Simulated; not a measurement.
# GaCO (doublet): correlated methods under varied settings

What do other methods and options give for GaCO (doublet) at this geometry, and how long do they take?

The runs use an electronic-structure code, Gaussian basis; the settings change from run to run.

29 further runs of the same task are left out: 4 for a known fault of the program, 11 that didn't finish, 14 set aside as unsound or not needed.

### 1 What is computed

The geometry is a PBE0/def2-TZVP stationary point (not a proven minimum) of the parent state, kept for this charge and spin. No spin-orbit coupling is included. The filled d shell of Ga may be among the frozen orbitals whatever the setting's name suggests; the logs give the count.

3 atoms, charge 0, spin multiplicity 2.

Atoms are counted from 1 here; the program's logs count them from 0.

Bond lengths: Ga1–C2 1.839 Å, C2–O3 1.161 Å. Angles: Ga1–C2–O3 180.0°.

### 2 CCSD on ROHF/cc-pVDZ

Input file in.yaml:

```yaml
crystal:
  periodic: [false, false, false]
  atoms:
    - {symbol: Ga, position_ang: [0.000000, 0.000000, 1.613200]}
    - {symbol: C, position_ang: [0.000000, 0.000000, -0.226200]}
    - {symbol: O, position_ang: [0.000000, 0.000000, -1.387000]}
basis:
  gaussian: {orbitals: cc-pVDZ}
magnetization: {spin_polarized: false, initial_magnetization: 1}
correlation: {method: ccsd, electrons: outside_noble_gas}
```

Command:

```
$ dft run in.yaml --threads 1 --pin off --events-out ev --progress --plain --max-ram 2393MiB
```

Log (excerpt; [...] marks lines left out):

```text
Functional definition: HF
  name "HF"
  cite "Fock, Z. Phys. 61, 126 (1930) doi:10.1007/BF01340294"
  parent pbe
[...]
586 factors; integrals over basis functions are off by at most 1.3e-3 eV
[...]
mean field -55399.53686438 eV, -2035.8954286112 hartree, gradient 6.7e-6 eV, S^2 0.750000; 2 other end points of the search recorded, 0 dependent functions left out
[...]
determinant -55399.53686438 eV, -2035.8954286112 hartree, with singles and doubles -55409.18907380 eV, -2036.2501407650 hartree
determinant -55396.90645659 eV, -2035.7987629079 hartree, with singles and doubles -55406.66693699 eV, -2036.1574539466 hartree
16 core orbitals not correlated, not the lowest: weight in the atoms' cores, before any rotation towards them, 0.988 or more for the frozen orbitals, at most 0.007 for the correlated occupied ones
reference -55399.53686438 eV, -2035.8954286112 hartree; 7, 6 occupied and 32, 33 virtual orbitals, 586 factors
second order -9.15257252 eV of doubles, -0.05018785 eV of singles
cycle   1  -9.65280711 eV  change   -6.0e-4 eV  update   1.4e-3
[...]
cycle   7  -9.65310566 eV  change   -1.1e-5 eV  update   6.3e-6
Total energy: -55409.18997005 eV, -2036.2501737013 hartree
```

Run time: 4.8 s. Hardware: 1 thread of Arm Neoverse V2, shared host.

From the report: correlation -9.6531 eV; T1 0.025; largest double amplitude 0.10.

### 3 NEVPT2(3,3)/cc-pVDZ

in.yaml: that of step 2 with these lines changed.

```diff
@@ -9,2 +9,2 @@
 magnetization: {spin_polarized: false, initial_magnetization: 1}
-correlation: {method: ccsd, electrons: outside_noble_gas}
+correlation: {method: sc_nevpt2, electrons: outside_noble_gas, active_space: {window: {electrons: 3, orbitals: 3}}}
```

The command is unchanged.

Log (excerpt; [...] marks lines left out):

```text
Functional definition: HF
  name "HF"
  cite "Fock, Z. Phys. 61, 126 (1930) doi:10.1007/BF01340294"
  parent pbe
[...]
586 factors; integrals over basis functions are off by at most 1.3e-3 eV
[...]
mean field -55399.53686438 eV, -2035.8954286112 hartree, gradient 6.7e-6 eV, S^2 0.750000; 1 other end points of the search recorded, 0 dependent functions left out
reference -55399.53686438 eV, -2035.8954286112 hartree; 23, 22 occupied and 32, 33 virtual orbitals, 586 factors
state -55400.36734318 eV, -2035.9259481443 hartree
state -55400.36734318 eV, -2035.9259481443 hartree; corrected -55408.67194654 eV, -2036.2311366884 hartree
state -55399.97549005 eV, -2035.9115478073 hartree
state -55399.97549005 eV, -2035.9115478073 hartree; corrected -55408.77728779 eV, -2036.2350079082 hartree
state -55399.97549005 eV, -2035.9115478073 hartree; corrected -55408.77728779 eV, -2036.2350079082 hartree
the orbitals are reached from a further start. From the first start the search ends at -55400.36734243 eV, -2035.9259481165 hartree
WARN: the results are in doubt because another end's mean lies 0.392 eV lower, and its corrected mean 0.105 eV higher
Total energy: -55408.77728779 eV, -2036.2350079082 hartree
In doubt: another end's mean lies 0.392 eV lower, and its corrected mean 0.105 eV higher
```

Run time: 3.1 s. Hardware: 1 thread of Arm Neoverse V2, shared host.

From the report: 2 determinants; active occupations 1.93, 1.00, 0.07. The program marks this result as in doubt; its last lines say why.

### 4 NEVPT2(11,7)/6-31G

Input file in.yaml:

```yaml
crystal:
  periodic: [false, false, false]
  atoms:
    - {symbol: Ga, position_ang: [0.000000, 0.000000, 1.613200]}
    - {symbol: C, position_ang: [0.000000, 0.000000, -0.226200]}
    - {symbol: O, position_ang: [0.000000, 0.000000, -1.387000]}
basis:
  gaussian: {orbitals: 6-31G}
magnetization: {spin_polarized: false, initial_magnetization: 1}
correlation: {method: sc_nevpt2, electrons: valence, active_space: {window: {electrons: 11, orbitals: 7}}}
```

The command is unchanged.

Log (excerpt; [...] marks lines left out):

```text
Functional definition: HF
  name "HF"
  cite "Fock, Z. Phys. 61, 126 (1930) doi:10.1007/BF01340294"
  parent pbe
[...]
455 factors; integrals over basis functions are off by at most 3.5e-4 eV
[...]
mean field -55389.75429133 eV, -2035.5359256825 hartree, gradient 2.3e-6 eV, S^2 0.750000; 13 other end points of the search recorded, 0 dependent functions left out
reference -55389.75429133 eV, -2035.5359256825 hartree; 23, 22 occupied and 24, 25 virtual orbitals, 455 factors
state -55391.23301195 eV, -2035.5902676631 hartree
state -55391.23301195 eV, -2035.5902676631 hartree; corrected -55400.19322545 eV, -2035.9195494357 hartree
WARN: 1 active orbitals are nearly empty or full. The corrections depend on them more than the energy does, and are more stable in an active space without them
Total energy: -55400.19322545 eV, -2035.9195494357 hartree
```

Wall time 4.2 s (1 thread of Arm Neoverse V2, shared host).

From the report: 36 determinants; active occupations 2.00, 2.00, 2.00, 1.98, 1.92, 1.02, 0.08. The report marks this result as in doubt.

### 5 MP2 on UHF/cc-pVDZ

Input file in.yaml:

```yaml
crystal:
  periodic: [false, false, false]
  atoms:
    - {symbol: Ga, position_ang: [0.000000, 0.000000, 1.613200]}
    - {symbol: C, position_ang: [0.000000, 0.000000, -0.226200]}
    - {symbol: O, position_ang: [0.000000, 0.000000, -1.387000]}
basis:
  gaussian: {orbitals: cc-pVDZ}
magnetization: {spin_polarized: true, initial_magnetization: 1}
hamiltonian: {pseudopotentials: {relativity: none}}
correlation: {method: mp2, electrons: valence}
scf: {lower_state_search: light}
```

Same command.

Log (excerpt; [...] marks lines left out):

```text
Functional definition: HF
  name "HF"
  cite "Fock, Z. Phys. 61, 126 (1930) doi:10.1007/BF01340294"
  parent pbe
[...]
586 factors; integrals over basis functions are off by at most 1.3e-3 eV
[...]
mean field -55399.62792194 eV, -2035.8987749146 hartree, gradient 6.0e-6 eV, S^2 0.808538; 11 other end points of the search recorded, 0 dependent functions left out
11 core orbitals not correlated: weight in the atoms' cores, before any rotation towards them, 1.000 or more for the frozen orbitals, at most 0.000 for the correlated occupied ones
reference -55399.62792194 eV, -2035.8987749146 hartree; 12, 11 occupied and 32, 33 virtual orbitals, 586 factors
second order -9.57587277 eV of doubles, -0.00000000 eV of singles
Total energy: -55409.20379471 eV, -2036.2506817483 hartree
```

Run time: 3.2 s. Hardware: 1 thread of Arm Neoverse V2, shared host.

From the report: ⟨S²⟩ of the determinant 0.809 (pure doublet: 0.75).

### 6 HF/6-31G

Input file in.yaml:

```yaml
crystal:
  periodic: [false, false, false]
  atoms:
    - {symbol: Ga, position_ang: [0.000000, 0.000000, 1.613200]}
    - {symbol: C, position_ang: [0.000000, 0.000000, -0.226200]}
    - {symbol: O, position_ang: [0.000000, 0.000000, -1.387000]}
basis:
  gaussian: {orbitals: 6-31G}
magnetization: {spin_polarized: true, initial_magnetization: 1}
hamiltonian: {xc: hf}
output: {orbitals: {seedname: orbitals}}
```

The command is unchanged.

Log (excerpt; [...] marks lines left out):

```text
Functional definition: HF
  name "HF"
  cite "Fock, Z. Phys. 61, 126 (1930) doi:10.1007/BF01340294"
  parent pbe
[...]
455 factors; integrals over basis functions are off by at most 3.5e-4 eV
[...]
mean field -55389.80746779 eV, -2035.5378798813 hartree, gradient 6.5e-6 eV, S^2 0.774465; 4 other end points of the search recorded, 0 dependent functions left out
reference -55389.80746779 eV, -2035.5378798813 hartree; 23, 22 occupied and 24, 25 virtual orbitals, 455 factors
Total energy: -55389.80746779 eV, -2035.5378798813 hartree
```

It took 2 s on 1 thread of Arm Neoverse V2, shared host.

From the report: ⟨S²⟩ of the determinant 0.774 (pure doublet: 0.75).

### 7 MP2 on UHF/STO-3G

in.yaml: that of step 6 with these lines changed.

```diff
@@ -7,5 +7,4 @@
 basis:
-  gaussian: {orbitals: 6-31G}
+  gaussian: {orbitals: STO-3G}
 magnetization: {spin_polarized: true, initial_magnetization: 1}
-hamiltonian: {xc: hf}
-output: {orbitals: {seedname: orbitals}}
+correlation: {method: mp2, electrons: all}
```

Same command.

Log (excerpt; [...] marks lines left out):

```text
Functional definition: HF
  name "HF"
  cite "Fock, Z. Phys. 61, 126 (1930) doi:10.1007/BF01340294"
  parent pbe
[...]
315 factors; integrals over basis functions are off by at most 3.0e-5 eV
[...]
mean field -54755.03840464 eV, -2012.2105470726 hartree, gradient 1.1e-6 eV, S^2 1.840565; 27 other end points of the search recorded, 0 dependent functions left out
reference -54755.03840464 eV, -2012.2105470726 hartree; 23, 22 occupied and 5, 6 virtual orbitals, 315 factors
second order -4.01201604 eV of doubles, -0.00000000 eV of singles
Total energy: -54759.05042068 eV, -2012.3579859425 hartree
```

It took 3.9 s on 1 thread of Arm Neoverse V2, shared host.

From the report: ⟨S²⟩ of the determinant 1.841 (pure doublet: 0.75). The determinant is far from a pure spin state, so its energy mixes those of several spin states (harmless only where they are near-degenerate, as at dissociation).

### 8 CCSD(T) on ROHF/6-31G

Input file in.yaml:

```yaml
crystal:
  periodic: [false, false, false]
  atoms:
    - {symbol: Ga, position_ang: [0.000000, 0.000000, 1.613200]}
    - {symbol: C, position_ang: [0.000000, 0.000000, -0.226200]}
    - {symbol: O, position_ang: [0.000000, 0.000000, -1.387000]}
basis:
  gaussian: {orbitals: 6-31G}
magnetization: {spin_polarized: false, initial_magnetization: 1}
correlation: {method: ccsd_t, electrons: valence}
scf: {lower_state_search: light}
output: {forces: true}
```

Launched as before.

Log (excerpt; [...] marks lines left out):

```text
Functional definition: HF
  name "HF"
  cite "Fock, Z. Phys. 61, 126 (1930) doi:10.1007/BF01340294"
  parent pbe
[...]
455 factors; integrals over basis functions are off by at most 3.5e-4 eV
[...]
mean field -55389.75429133 eV, -2035.5359256825 hartree, gradient 2.3e-6 eV, S^2 0.750000; 13 other end points of the search recorded, 0 dependent functions left out
[...]
determinant -55389.75429133 eV, -2035.5359256825 hartree, with singles and doubles -55400.73530241 eV, -2035.9394703963 hartree
determinant -55387.20510355 eV, -2035.4422447594 hartree, with singles and doubles -55398.35304566 eV, -2035.8519240757 hartree
determinant -55383.02335155 eV, -2035.2885682081 hartree, with singles and doubles -55394.31606806 eV, -2035.7035678851 hartree
11 core orbitals not correlated: weight in the atoms' cores, before any rotation towards them, 1.000 or more for the frozen orbitals, at most 0.000 for the correlated occupied ones
reference -55389.75429133 eV, -2035.5359256825 hartree; 12, 11 occupied and 24, 25 virtual orbitals, 455 factors
second order -11.16414973 eV of doubles, -0.02873981 eV of singles
cycle   1  -10.98205142 eV  change   -1.0e-3 eV  update   1.9e-3
[...]
cycle   9  -10.98232939 eV  change    2.4e-6 eV  update   6.5e-7
perturbative correction -0.30298050 eV, -0.0111343279 hartree
[...]
Total energy: -55401.03960122 eV, -2035.9506531715 hartree
Atom 0 at     0.000000     0.000000     1.613200 Å, force    -0.000000    -0.000000     4.341660 eV/Å
Atom 1 at     0.000000     0.000000    -0.226200 Å, force     0.000000    -0.000000    -0.268710 eV/Å
Atom 2 at     0.000000     0.000000    -1.387000 Å, force    -0.000000     0.000000    -4.072950 eV/Å
Dipole moment:    -0.000000     0.000000    -0.111192 e Å
```

Run time: 10 s. Hardware: 1 thread of Arm Neoverse V2, shared host.

From the report: correlation -11.2853 eV; T1 0.023; largest double amplitude 0.10.

### 9 CCSD on ROHF/def2-SVP

in.yaml: that of step 8 with these lines changed.

```diff
@@ -7,6 +7,4 @@
 basis:
-  gaussian: {orbitals: 6-31G}
+  gaussian: {orbitals: def2-SVP}
 magnetization: {spin_polarized: false, initial_magnetization: 1}
-correlation: {method: ccsd_t, electrons: valence}
-scf: {lower_state_search: light}
-output: {forces: true}
+correlation: {method: ccsd, electrons: outside_noble_gas}
```

Same command.

Log (excerpt; [...] marks lines left out):

```text
Functional definition: HF
  name "HF"
  cite "Fock, Z. Phys. 61, 126 (1930) doi:10.1007/BF01340294"
  parent pbe
[...]
591 factors; integrals over basis functions are off by at most 1.3e-3 eV
[...]
mean field -55390.88405308 eV, -2035.5774436610 hartree, gradient 6.7e-6 eV, S^2 0.750000; 5 other end points of the search recorded, 0 dependent functions left out
[...]
determinant -55390.88405308 eV, -2035.5774436610 hartree, with singles and doubles -55400.50870054 eV, -2035.9311429313 hartree
determinant -55388.32858940 eV, -2035.4835321029 hartree, with singles and doubles -55398.05687944 eV, -2035.8410401679 hartree
16 core orbitals not correlated, not the lowest: weight in the atoms' cores, before any rotation towards them, 0.987 or more for the frozen orbitals, at most 0.008 for the correlated occupied ones
reference -55390.88405308 eV, -2035.5774436610 hartree; 7, 6 occupied and 37, 38 virtual orbitals, 591 factors
second order -9.13783978 eV of doubles, -0.04879135 eV of singles
cycle   1  -9.62533484 eV  change   -6.9e-4 eV  update   1.5e-3
[...]
cycle   7  -9.62567543 eV  change   -1.3e-5 eV  update   5.6e-6
Total energy: -55400.50972851 eV, -2035.9311807084 hartree
```

Wall time 7.5 s (1 thread of Arm Neoverse V2, shared host).

From the report: correlation -9.6257 eV; T1 0.025; largest double amplitude 0.10.

### 10 MP2 on ROHF/cc-pVDZ

in.yaml: that of step 9 with these lines changed.

```diff
@@ -7,4 +7,4 @@
 basis:
-  gaussian: {orbitals: def2-SVP}
+  gaussian: {orbitals: cc-pVDZ}
 magnetization: {spin_polarized: false, initial_magnetization: 1}
-correlation: {method: ccsd, electrons: outside_noble_gas}
+correlation: {method: mp2, electrons: outside_noble_gas}
```

Launched as before.

Log (excerpt; [...] marks lines left out):

```text
Functional definition: HF
  name "HF"
  cite "Fock, Z. Phys. 61, 126 (1930) doi:10.1007/BF01340294"
  parent pbe
[...]
586 factors; integrals over basis functions are off by at most 1.3e-3 eV
[...]
mean field -55399.53686438 eV, -2035.8954286112 hartree, gradient 6.7e-6 eV, S^2 0.750000; 1 other end points of the search recorded, 0 dependent functions left out
[...]
16 core orbitals not correlated, not the lowest: weight in the atoms' cores, before any rotation towards them, 0.988 or more for the frozen orbitals, at most 0.007 for the correlated occupied ones
reference -55399.53686438 eV, -2035.8954286112 hartree; 7, 6 occupied and 32, 33 virtual orbitals, 586 factors
second order -9.15257252 eV of doubles, -0.05018785 eV of singles
Total energy: -55408.73962475 eV, -2036.2336238168 hartree
```

It took 2.8 s on 1 thread of Arm Neoverse V2, shared host.

### 11 The runs in one table

Where basis and cores are those of an earlier UCCSDT(Q)/cc-pVDZ run (-55409.6265 eV), and the state is the same kind, the miss against it is given. † marks a result that the program doubts.

```csv
level,correlated,functions,energy (eV),from UCCSDT(Q) (meV),time
CCSD on ROHF/cc-pVDZ,outside noble gas,55,-55409.1900,436.6,4.8 s
"NEVPT2(3,3)/cc-pVDZ †",outside noble gas,55,-55408.7773,849.2,3.1 s
"NEVPT2(11,7)/6-31G †",valence,47,-55400.1932,,4.2 s
MP2 on UHF/cc-pVDZ,valence,55,-55409.2038,,3.2 s
HF/6-31G,,47,-55389.8075,,2 s
MP2 on UHF/STO-3G,all,28,-54759.0504,,3.9 s
CCSD(T) on ROHF/6-31G,valence,47,-55401.0396,,10 s
CCSD on ROHF/def2-SVP,outside noble gas,60,-55400.5097,,7.5 s
MP2 on ROHF/cc-pVDZ,outside noble gas,55,-55408.7396,886.9,2.8 s
```

### 12 Outcome

| quantity | value |
| --- | --- |
| runs | 9 |
| quickest | HF/6-31G, 2 s |
| slowest | CCSD(T) on ROHF/6-31G, 10 s |

In words: Total energies in different bases, with other cores or another treatment of relativity can't be set against each other. CCSD(T) on ROHF/6-31G took 5 times as long as HF/6-31G; the jobs differ in more than the method. Among the correlated runs with a miss given, it spans +437 to +887 meV.
